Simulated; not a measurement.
# IrOsRu: a listed cell, distorted in several ways

How do energy, forces, pressure and gap of IrOsRu change under moves of single atoms, further strains and shifts, distortions that keep the symmetry? Each case is one self-consistent run.

Method: DFT PBEsol, scalar-relativistic, plane waves, PAW.

## 1. The system as given

Symmetry: P3m1, No. 156, trigonal system. Conventional cell: a = 2.727 Å, b = 2.727 Å, c = 6.674 Å, α = 90.00°, β = 90.00°, γ = 120.00°. Around Ru (site symmetry 3m) lie 3 Os at 2.67 Å and 6 Ru at 2.73 Å and 3 Ir at 2.76 Å. Around Os (site symmetry 3m) lie 3 Ru at 2.67 Å and 6 Os at 2.73 Å and 3 Ir at 2.75 Å. Ir (site symmetry 3m) is surrounded by 6 Ir at 2.73 Å and 3 Os at 2.75 Å and 3 Ru at 2.76 Å.

As a file:

```cif
data_structure
_symmetry_space_group_name_H-M 'P 1'
_symmetry_Int_Tables_number 1
_cell_length_a 2.7273
_cell_length_b 2.7273
_cell_length_c 6.6735
_cell_angle_alpha 90.000
_cell_angle_beta 90.000
_cell_angle_gamma 120.000
_cell_volume 42.99
loop_
_atom_site_label
_atom_site_type_symbol
_atom_site_fract_x
_atom_site_fract_y
_atom_site_fract_z
_atom_site_occupancy
Ru1 Ru 0.33333 0.66667 0.66111 1
Os1 Os 0.66667 0.33333 0.33812 1
Ir1 Ir 0.00000 0.00000 0.00077 1
```

The structure comes from the Materials Project (structure only).

## 2. A single atom displaced

Against the listed cell: atom 3 (Ir) moved by 0.23 Å.

Input file input.yaml:

```yaml
crystal:
  lattice:
    - [2.7272551525, 0.0, 0.0]
    - [-1.3636275762, 2.3618722447, 0.0]
    - [0.0, 0.0, 6.673513]
  atoms:
    - { symbol: Ru, position: [0.33333333, 0.66666667, 0.661107] }
    - { symbol: Os, position: [0.66666667, 0.33333333, 0.338124] }
    - { symbol: Ir, position: [0.0476317041, 0.0952634083, 0.000769] }
basis:
  ecutwfc: 420
kpoints:
  mp_grid: { grid: [18, 18, 6] }
hamiltonian:
  xc: pbesol
scf:
  occupations: { method: gaussian, width: 0.1 }
output:
  forces: true
  stress: true
  eigenvalues: true
  populations: true
```

On the command line:

```
dft run input.yaml --threads 1 --pin off --max-ram 1331MiB --backend cpu --events-out ev --progress --plain --runs-dir out
```

Log, shortened:

```text
Warning: RAYON_NUM_THREADS=1 ignored (pool sized by the plan → 1); use --threads N
[...]
Pseudopotentials: kind: paw
Pseudopotential: Ru, paw, valence charge 16, recommended cutoff 420 eV (normal), Ru.paw
Pseudopotential: Os, paw, valence charge 16, recommended cutoff 420 eV (normal), Os.paw
Pseudopotential: Ir, paw, valence charge 17, recommended cutoff 420 eV (normal), Ir.paw
Functional definition: PBEsol
[...]
Crystal: 3 atoms, lattice volume = 42.987 Å³
Basis set: ecut = 420 eV, 857 PW (Γ), exchange–correlation on 40×40×90 points (8 copies of the dense FFT grid, shifted against one another)
Bands: 30, of which v1, the nominal top of the filled ones, is band 25 counted from 1 (24 counted from 0)
Symmetry: 2 space group operations
Space group: Cm (ITA 8), of the structure as read, at distance tolerance 3.5e-5 Å
k-points: 524 of 1944 (time reversal used)
[...]
SCF iter   1: F=—  HF=-28866.329360 eV  |F-HF|=—  |Δ(HF+E_count)|=         —  Δρ=1.17e-2  dr2=1.04e-1  ethr=1.77e-3  ⟨swp⟩=4.6  Hψ=53241  notcnv=0
[...]
SCF iter   6: F=-28866.324147 eV  HF=-28866.324147 eV  |F-HF|=3.96e-8  |Δ(HF+E_count)|=   6.99e-7  Δρ=1.71e-5  dr2=9.12e-8  ethr=2.04e-10  ⟨swp⟩=6.0  Hψ=66457  notcnv=0
[...]
SCF converged after 6 iterations
Free energy (F): -28866.324147 eV
[...]
E sigma→0 (E₀):  -28866.317199 eV
Entropy (-TS):   -0.013896 eV (-4.632 meV/atom)
Fermi energy:    23.989071 eV
[...]
--- Forces (eV/Å), atoms counted from 1 ---
  atom   1  Ru     0.00000000     0.42658782    -0.19588447
  atom   2  Os     0.00000000     0.43612409     0.21297561
  atom   3  Ir    -0.00000000    -0.86271812    -0.01711159
[...]
--- Stress (GPa, compression-positive) ---
      -13.688566       0.000000      -0.000000
        0.000000     -13.147374      -0.586397
       -0.000000      -0.586395     -10.230288
  P = ⅓ Tr σ = -12.3554 GPa (-123.554 kbar)
--- Band table (eV; the first three rows and the last of 524) ---
[...]
--- Löwdin populations: 3 sites ---
  site symbol       q [e]
     0     Ru     15.9899
     1     Os     15.7575
     2     Ir     16.7759
  spilling = 0.009729 (of n_electrons = 49.000000)
```

It took 1.8 min on 1 thread of an x86-64 CPU, shared host; peak memory 0.76 GiB.

By site:

```
atom  Löwdin electrons
 Ru1             15.99
 Os2             15.76
 Ir3             16.78
```

The Löwdin counts miss 0.48 of the 49 electrons, which the atomic orbitals do not span, so they are no charges.

## 3. A change within the space group

The change: strain xx, yy, zz, yz, xz, xy = -0.1, -0.1, -1.6, +0.0, +0.0, +0.0 %; atoms moved by 0.03 Å root mean square, at most 0.04 Å.

Input file input.yaml:

```yaml
crystal:
  lattice:
    - [2.7257551622, 0.0, 0.0]
    - [-1.362877581, 2.360573215, 0.0]
    - [0.0, 0.0, 6.5697398729]
  atoms:
    - { symbol: Ru, position: [0.33333333, 0.66666667, 0.6670840274] }
    - { symbol: Os, position: [0.66666667, 0.33333333, 0.3370114037] }
    - { symbol: Ir, position: [0.0, 0.0, -0.0040954311] }
basis:
  ecutwfc: 420
kpoints:
  mp_grid: { grid: [18, 18, 6] }
hamiltonian:
  xc: pbesol
scf:
  occupations: { method: gaussian, width: 0.1 }
output:
  forces: true
  stress: true
  eigenvalues: true
  write_density: true
  write_potential: true
  elf: true
  volumetric_format: npy
```

On the command line:

```
dft run input.yaml --threads 1 --pin off --max-ram 1331MiB --backend cpu --events-out ev --progress --plain --runs-dir out
```

Log:

```text
Warning: RAYON_NUM_THREADS=1 ignored (pool sized by the plan → 1); use --threads N
Engine: dft, x86_64-unknown-linux-gnu
[... 5 set-up lines as earlier in the session ...]
  exchange = pbesol_x
  correlation = pbesol_c
Crystal: 3 atoms, lattice volume = 42.272 Å³
Basis set: ecut = 420 eV, 843 PW (Γ), exchange–correlation on 40×40×90 points (8 copies of the dense FFT grid, shifted against one another)
Bands: 30, of which v1, the nominal top of the filled ones, is band 25 counted from 1 (24 counted from 0)
Symmetry: 6 space group operations
Space group: P3m1 (ITA 156), of the structure as read, at distance tolerance 3.5e-5 Å
k-points: 202 of 1944 (time reversal used)
Non-local potential: Ru, projectors of the file, l = 0: 3, l = 1: 2, l = 2: 2, l = 3: 1
Non-local potential: Os, projectors of the file, l = 0: 3, l = 1: 2, l = 2: 2, l = 3: 1
Non-local potential: Ir, projectors of the file, l = 0: 3, l = 1: 2, l = 2: 2, l = 3: 1
PAW form: soft (Blöchl's): semilocal exchange-correlation on the pseudo side does not see the compensation charge
PAW frozen core: Ru, regenerated for the run's functional, and the local potential with it (the file was generated under x = pbe(κ = 0.804, μ = 0.2195149727645171), c = pbe(β = 0.06672455060314922))
PAW frozen core: Os, regenerated for the run's functional, and the local potential with it (the file was generated under x = pbe(κ = 0.804, μ = 0.2195149727645171), c = pbe(β = 0.06672455060314922))
PAW frozen core: Ir, regenerated for the run's functional, and the local potential with it (the file was generated under x = pbe(κ = 0.804, μ = 0.2195149727645171), c = pbe(β = 0.06672455060314922))
PAW one-centre angular grid: Ru, 590 points (default); XC on 64 Gauss nodes
PAW one-centre angular grid: Os, 590 points (default); XC on 64 Gauss nodes
PAW one-centre angular grid: Ir, 590 points (default); XC on 64 Gauss nodes
Initial density: superposition of atomic densities (neutral atoms: chi_scale 0, normalization atom), corrected by the library's trained network
Initial wavefunctions: pseudopotential atomic-orbital guess
Functional: x = pbesol(κ = 0.804, μ = 0.12345679012345678), c = pbesol(β = 0.046)
SCF iter   1: F=—  HF=-28866.432052 eV  |F-HF|=—  |Δ(HF+E_count)|=         —  Δρ=1.12e-2  dr2=9.88e-2  ethr=1.77e-3  ⟨swp⟩=4.6  Hψ=20507  notcnv=0
preconditioner: auto → Kerker (q_TF=auto, 2.796 Å⁻¹)  [metal: Δε(μ)=0.004 eV  Ē_g=6.279 eV  σ=0.100 eV  W_gap=0.02  n_scr=10 (ndim 8)  ℏωp=28.6 eV  f_vac=0.000  D(μ)=2.62/eV (n_scr^D=36)]
SCF iter   2: F=—  HF=-28866.428468 eV  |F-HF|=—  |Δ(HF+E_count)|=   3.58e-3  Δρ=5.25e-3  dr2=2.49e-2  ethr=2.02e-4  ⟨swp⟩=1.0  Hψ=7676  notcnv=0
SCF iter   3: F=—  HF=-28866.427167 eV  |F-HF|=—  |Δ(HF+E_count)|=   1.30e-3  Δρ=6.58e-4  dr2=6.02e-4  ethr=5.07e-5  ⟨swp⟩=1.0  Hψ=5919  notcnv=0
SCF iter   4: F=—  HF=-28866.427123 eV  |F-HF|=—  |Δ(HF+E_count)|=   4.39e-5  Δρ=1.40e-4  dr2=1.34e-5  ethr=1.23e-6  ⟨swp⟩=2.3  Hψ=9947  notcnv=0
SCF iter   5: F=—  HF=-28866.427125 eV  |F-HF|=—  |Δ(HF+E_count)|=   1.46e-6  Δρ=7.01e-5  dr2=8.29e-6  ethr=2.73e-8  ⟨swp⟩=2.0  Hψ=10482  notcnv=0
SCF iter   6: F=-28866.427124 eV  HF=-28866.427124 eV  |F-HF|=1.51e-8  |Δ(HF+E_count)|=   5.57e-7  Δρ=1.39e-5  dr2=5.03e-8  ethr=2.04e-10  ⟨swp⟩=9.1  Hψ=39029  notcnv=0
SCF 1 converged in 6 iterations: F = -28866.427124 eV  dr2 = 5.03e-8
SCF converged after 6 iterations
Free energy (F): -28866.427124 eV
Harris-Foulkes:  -28866.427124 eV  (|F-HF|=1.51e-8)
Internal energy: -28866.413713 eV  (E = F + TS)
E sigma→0 (E₀):  -28866.420418 eV
Entropy (-TS):   -0.013411 eV (-4.470 meV/atom)
Fermi energy:    24.509912 eV
--- Per-component energies (eV) ---
  E_band       = -225.488994
  E_kinetic    = 1697.293074
  E_local      = -3160.215657  (includes V_loc(G=0)·N_el)
  E_nonlocal   = 421.601999
  E_hartree    = 1152.844173
  E_xc         = -720.649143
  E_vxc        = -821.411754  (∫ρ·V_xc dr)
  E_paw        = -21367.715202  (= ΣΔE_a)
  E_vpaw       = -668.439586  (= ΣTr[D̂ρ^β])
  E_aug_tail   = -0.000216  (compensation charges beyond the density's cutoff)
  E_ewald      = -6890.339255
  E_core_change = 0.766514  (= ΣΔE_core)
  E_smearing   = -0.013411  (= −TS)
  E_closure    = 0.000000  (closes the sum)
  Σ components = -28866.427124   (vs F -28866.427124, Δ=0.00e0)
--- Forces (eV/Å), atoms counted from 1 ---
  atom   1  Ru    -0.00000000    -0.00000000    -0.86947055
  atom   2  Os     0.00000000     0.00000000     0.19937320
  atom   3  Ir     0.00000000     0.00000000     0.67010677
  max |Σ_I F_I| component: 9.41e-6 eV/Å
--- Stress (GPa, compression-positive) ---
      -11.666112       0.000000      -0.000000
       -0.000000     -11.666112      -0.000000
       -0.000000      -0.000000      -1.305513
  P = ⅓ Tr σ = -8.2126 GPa (-82.126 kbar)
--- Band table (eV; the first three rows and the last of 202) ---
  k-point 0: bands = ["-68.2050", "-61.9375", "-48.4629", "-25.0731", "-24.7633", "-24.7633", "-21.3984", "-20.9417", "-20.9417", "-18.4921", "-18.0730", "-18.0730", "14.2906", "16.6803", "18.1069", "20.9576", "20.9576", "21.3759", "21.5402", "21.5402", "21.8781", "21.8781", "21.9951", "22.1257", "24.0235", "24.0235", "24.7589", "24.7589", "25.4087", "25.4087"]
  k-point 1: bands = ["-68.2050", "-61.9375", "-48.4629", "-25.0735", "-24.7632", "-24.7632", "-21.3970", "-20.9417", "-20.9417", "-18.4934", "-18.0730", "-18.0730", "14.4055", "16.5651", "18.0263", "20.9614", "20.9614", "20.9829", "21.5389", "21.5389", "21.6545", "21.9467", "21.9467", "23.1149", "23.9197", "23.9197", "24.4796", "24.4796", "25.7454", "25.7454"]
  k-point 2: bands = ["-68.2050", "-61.9375", "-48.4629", "-25.0743", "-24.7632", "-24.7632", "-21.3941", "-20.9416", "-20.9416", "-18.4959", "-18.0730", "-18.0730", "14.7019", "16.2481", "17.8594", "20.6882", "20.9553", "20.9553", "21.4670", "21.6051", "21.6051", "22.0344", "22.0344", "23.6745", "23.6745", "24.1828", "24.2230", "24.2230", "26.1494", "26.1494"]
  k-point 201: bands = ["-68.1582", "-61.8696", "-48.3530", "-25.1735", "-25.1730", "-24.9737", "-21.4846", "-21.4758", "-21.2677", "-18.5541", "-18.5493", "-18.4052", "19.1668", "19.2337", "19.3147", "19.4310", "19.5012", "19.6304", "20.8278", "20.9557", "21.1803", "23.2516", "23.3998", "23.7326", "25.6130", "25.9045", "26.2714", "31.4797", "31.6137", "31.8478"]
```

Run time: 44 s. Hardware: 1 thread of an x86-64 CPU, shared host; peak memory 0.49 GiB.

Density in a lattice plane of the grid's cell (edges 2.73 and 6.57 Å, at 0.000 of the third edge), which holds Ir.

Ten even steps from '0' (0.19 e/Å³) to '9' (8.93 e/Å³):
```
9841000148
4310000013
0000000000
0000000000
0000000000
0000111000
0000111000
0000010000
0000000000
0000000000
0000000000
0000010000
0000111000
0000111000
0000000000
0000000000
0000000000
3310000013
8741000147
9962000269
```
Columns run along the first of these edges and rows up along the second, over one cell in 10 and 20 even steps from the bottom left corner. Atoms in the plane (fractional): Ir at (0.00, 1.00).

ELF in the same plane.

Ten even steps from ' ' (0.20) to '@' (0.65):
```
##@@@@==::--::==@@@@
%%%%++::::::::::++%%
::::::::......::::::
::::::..      ..::::
--::..  ..::..  ..::
::..  ..==++==..  ..
::..  ::==++==::  ..
..      ::::::      
      ..........    
    ..::------::..  
....................
::::....::--::....::
----..::==**==::..--
----..::==**==::..--
----::....::....::--
::::--::..  ..::--::
....::::::..::::::..
####++::::::::::++##
%%@@@@==::--::==@@@@
..##@@++::--::++@@##
```
Columns run along the first of these edges and rows up along the second, over one cell in 10 and 20 even steps from the bottom left corner. Atoms in the plane (fractional): Ir at (0.00, 1.00).

Both are smooth fields of the valence electrons: close to the nuclei they are not physical.

## 4. A change within the space group

The change: strain xx, yy, zz, yz, xz, xy = -2.4, -2.4, -3.9, +0.0, +0.0, +0.0 %; atoms moved by 0.10 Å root mean square, at most 0.13 Å.

Input file input.yaml:

```yaml
crystal:
  lattice:
    - [2.662401025, 0.0, 0.0]
    - [-1.3312005124, 2.3057069227, 0.0]
    - [0.0, 0.0, 6.4147141659]
  atoms:
    - { symbol: Ru, position: [0.33333333, 0.66666667, 0.6655053125] }
    - { symbol: Os, position: [0.66666667, 0.33333333, 0.3538775319] }
    - { symbol: Ir, position: [0.0, 0.0, -0.0193828444] }
basis:
  ecutwfc: 420
kpoints:
  mp_grid: { grid: [18, 18, 6] }
hamiltonian:
  xc: pbesol
scf:
  occupations: { method: gaussian, width: 0.1 }
output:
  forces: true
  stress: true
  eigenvalues: true
  write_density: true
  write_potential: true
  elf: true
  volumetric_format: npy
```

On the command line:

```
dft run input.yaml --threads 1 --pin off --max-ram 1331MiB --backend cpu --events-out ev --progress --plain --runs-dir out
```

Log:

```text
Warning: RAYON_NUM_THREADS=1 ignored (pool sized by the plan → 1); use --threads N
[... 8 set-up lines as earlier in the session ...]
Crystal: 3 atoms, lattice volume = 39.378 Å³
Basis set: ecut = 420 eV, 771 PW (Γ), exchange–correlation on 36×36×90 points (8 copies of the dense FFT grid, shifted against one another)
Bands: 30, of which v1, the nominal top of the filled ones, is band 25 counted from 1 (24 counted from 0)
[... 1 set-up line as earlier in the session ...]
Space group: P3m1 (ITA 156), of the structure as read, at distance tolerance 3.4e-5 Å
k-points: 202 of 1944 (time reversal used)
[... 13 set-up lines as earlier in the session ...]
SCF iter   1: F=—  HF=-28865.974994 eV  |F-HF|=—  |Δ(HF+E_count)|=         —  Δρ=1.64e-2  dr2=2.42e-1  ethr=1.77e-3  ⟨swp⟩=5.2  Hψ=21447  notcnv=0
preconditioner: auto → Kerker (q_TF=auto, 2.830 Å⁻¹)  [metal: Δε(μ)=0.006 eV  Ē_g=6.939 eV  σ=0.100 eV  W_gap=0.03  n_scr=10 (ndim 8)  ℏωp=29.6 eV  f_vac=0.000  D(μ)=2.84/eV (n_scr^D=36)]
SCF iter   2: F=—  HF=-28865.962074 eV  |F-HF|=—  |Δ(HF+E_count)|=   1.29e-2  Δρ=7.95e-3  dr2=6.90e-2  ethr=4.94e-4  ⟨swp⟩=1.0  Hψ=7676  notcnv=0
SCF iter   3: F=—  HF=-28865.957658 eV  |F-HF|=—  |Δ(HF+E_count)|=   4.42e-3  Δρ=1.11e-3  dr2=1.86e-3  ethr=1.41e-4  ⟨swp⟩=1.0  Hψ=5917  notcnv=0
SCF iter   4: F=—  HF=-28865.957443 eV  |F-HF|=—  |Δ(HF+E_count)|=   2.15e-4  Δρ=2.32e-4  dr2=4.18e-5  ethr=3.80e-6  ⟨swp⟩=2.5  Hψ=10290  notcnv=0
SCF iter   5: F=—  HF=-28865.957452 eV  |F-HF|=—  |Δ(HF+E_count)|=   9.23e-6  Δρ=9.63e-5  dr2=1.43e-5  ethr=8.52e-8  ⟨swp⟩=2.4  Hψ=9087  notcnv=0  defer=1
SCF iter   6: F=—  HF=-28865.957451 eV  |F-HF|=—  |Δ(HF+E_count)|=   1.32e-6  Δρ=2.30e-5  dr2=2.98e-7  ethr=2.92e-8  ⟨swp⟩=1.2  Hψ=5970  notcnv=0  defer=1
SCF iter   7: F=-28865.957451 eV  HF=-28865.957451 eV  |F-HF|=8.17e-9  |Δ(HF+E_count)|=   1.63e-8  Δρ=4.42e-6  dr2=1.15e-8  ethr=2.04e-10  ⟨swp⟩=10.5  Hψ=38075  notcnv=0
SCF 1 converged in 7 iterations: F = -28865.957451 eV  dr2 = 1.15e-8
SCF converged after 7 iterations
Free energy (F): -28865.957451 eV
Harris-Foulkes:  -28865.957451 eV  (|F-HF|=8.17e-9)
Internal energy: -28865.943072 eV  (E = F + TS)
E sigma→0 (E₀):  -28865.950262 eV
Entropy (-TS):   -0.014379 eV (-4.793 meV/atom)
Fermi energy:    26.748696 eV
--- Per-component energies (eV) ---
  E_band       = -129.855138
  E_kinetic    = 1709.796868
  E_local      = -3026.889333  (includes V_loc(G=0)·N_el)
  E_nonlocal   = 423.517388
  E_hartree    = 1130.602458
  E_xc         = -725.062486
  E_vxc        = -827.258730  (∫ρ·V_xc dr)
  E_paw        = -21369.114496  (= ΣΔE_a)
  E_vpaw       = -670.225931  (= ΣTr[D̂ρ^β])
  E_aug_tail   = -0.000226  (compensation charges beyond the density's cutoff)
  E_ewald      = -7009.559759
  E_core_change = 0.766514  (= ΣΔE_core)
  E_smearing   = -0.014379  (= −TS)
  E_closure    = 0.000000  (closes the sum)
  Σ components = -28865.957451   (vs F -28865.957451, Δ=0.00e0)
--- Forces (eV/Å), atoms counted from 1 ---
  atom   1  Ru     0.00000000    -0.00000000    -0.53855082
  atom   2  Os    -0.00000000     0.00000000    -3.06820865
  atom   3  Ir     0.00000000    -0.00000000     3.60677891
  max |Σ_I F_I| component: 1.94e-5 eV/Å
--- Stress (GPa, compression-positive) ---
       19.890120       0.000000       0.000000
        0.000000      19.890120       0.000000
        0.000000       0.000000      41.999575
  P = ⅓ Tr σ = 27.2599 GPa (272.599 kbar)
--- Band table (eV; the first three rows and the last of 202) ---
  k-point 0: bands = ["-66.0233", "-59.7263", "-46.5806", "-22.9349", "-22.5396", "-22.5396", "-19.3166", "-18.6705", "-18.6705", "-16.6248", "-16.1139", "-16.1139", "16.0559", "18.4033", "19.4034", "22.8151", "22.8151", "23.0657", "23.2185", "23.2185", "23.6393", "23.6393", "24.1163", "24.6355", "26.2201", "26.2201", "26.8705", "26.8705", "28.0175", "28.0175"]
  k-point 1: bands = ["-66.0233", "-59.7263", "-46.5806", "-22.9358", "-22.5396", "-22.5396", "-19.3134", "-18.6705", "-18.6705", "-16.6274", "-16.1139", "-16.1139", "16.1918", "18.2679", "19.3663", "22.6595", "22.8259", "22.8259", "23.2052", "23.2052", "23.7071", "23.7071", "23.8837", "25.4936", "26.1123", "26.1123", "26.6614", "26.6614", "28.2985", "28.2985"]
  k-point 2: bands = ["-66.0233", "-59.7263", "-46.5806", "-22.9375", "-22.5397", "-22.5397", "-19.3071", "-18.6706", "-18.6706", "-16.6328", "-16.1140", "-16.1140", "16.5635", "17.8836", "19.2710", "22.2409", "22.8167", "22.8167", "23.2644", "23.2644", "23.7101", "23.7891", "23.7891", "25.8747", "25.8747", "26.4247", "26.4247", "26.6113", "28.7011", "28.7011"]
  k-point 201: bands = ["-65.9578", "-59.6319", "-46.4304", "-23.0707", "-23.0649", "-22.8058", "-19.3834", "-19.3602", "-19.1165", "-16.7210", "-16.7010", "-16.5531", "20.6603", "20.8442", "20.8853", "21.3222", "21.4145", "21.5078", "22.5536", "22.8975", "22.9187", "24.9017", "25.6354", "26.0638", "28.0186", "28.2606", "28.6878", "34.3410", "34.3416", "34.7379"]
```

Run time: 46 s. Hardware: 1 thread of an x86-64 CPU, shared host; peak memory 0.47 GiB.

Density in a lattice plane of the grid's cell (edges 2.66 and 6.41 Å, at 0.000 of the third edge), which holds Ir.

Values in e/Å³, 12 rows by 6 columns:
```
7.45 4.74 1.00 0.43 1.00 4.74
1.16 0.83 0.47 0.38 0.47 0.83
0.38 0.42 0.64 0.93 0.64 0.42
0.33 0.46 1.21 2.20 1.20 0.46
0.26 0.35 0.67 1.01 0.67 0.35
0.24 0.31 0.49 0.62 0.49 0.31
0.33 0.44 0.88 1.37 0.88 0.44
0.39 0.52 1.22 2.09 1.22 0.52
0.31 0.36 0.53 0.70 0.53 0.36
0.46 0.40 0.31 0.28 0.31 0.40
3.85 2.20 0.59 0.33 0.59 2.20
8.99 6.93 1.42 0.48 1.42 6.93
```
Columns run along the first of these edges and rows up along the second, over one cell in 6 and 12 even steps from the bottom left corner. Atoms in the plane (fractional): Ir at (0.00, 0.98).

ELF in the same plane.

Values, 12 rows by 6 columns:
```
0.62 0.64 0.33 0.34 0.33 0.64
0.33 0.33 0.31 0.26 0.31 0.33
0.35 0.29 0.25 0.32 0.25 0.29
0.31 0.25 0.36 0.50 0.36 0.25
0.23 0.23 0.26 0.30 0.26 0.23
0.22 0.27 0.34 0.36 0.34 0.27
0.32 0.29 0.30 0.38 0.30 0.29
0.39 0.31 0.38 0.51 0.38 0.31
0.36 0.31 0.25 0.28 0.25 0.31
0.27 0.29 0.29 0.25 0.29 0.29
0.59 0.50 0.29 0.31 0.29 0.50
0.34 0.66 0.38 0.37 0.38 0.66
```
Columns run along the first of these edges and rows up along the second, over one cell in 6 and 12 even steps from the bottom left corner. Atoms in the plane (fractional): Ir at (0.00, 0.98).

Both are smooth fields of the valence electrons: close to the nuclei they are not physical.

## 5. Results

| step | case | energy (meV/atom) | pressure (GPa) | largest force (eV/Å) | gap on the mesh (eV) |
| --- | --- | --- | --- | --- | --- |
| 2 | a single atom displaced | +0.0 | -12.4 | 0.86 | 0.00 |
| 3 | a change within the space group | -34.4 | -8.2 | 0.87 | 0.00 |
| 4 | a change within the space group | +122.3 | 27.3 | 3.61 | 0.00 |

Energies are counted from step 2, with the smearing taken to zero. A gap of 0.00 means none on the mesh at this level.

In words: Among the distorted cells of the listed formula and level the largest force, 3.61 eV/Å, acts on Ir3 in step 4. The distorted cells of the listed formula and level show no gap on the mesh. The runs treat Ir, Os without spin-orbit coupling.
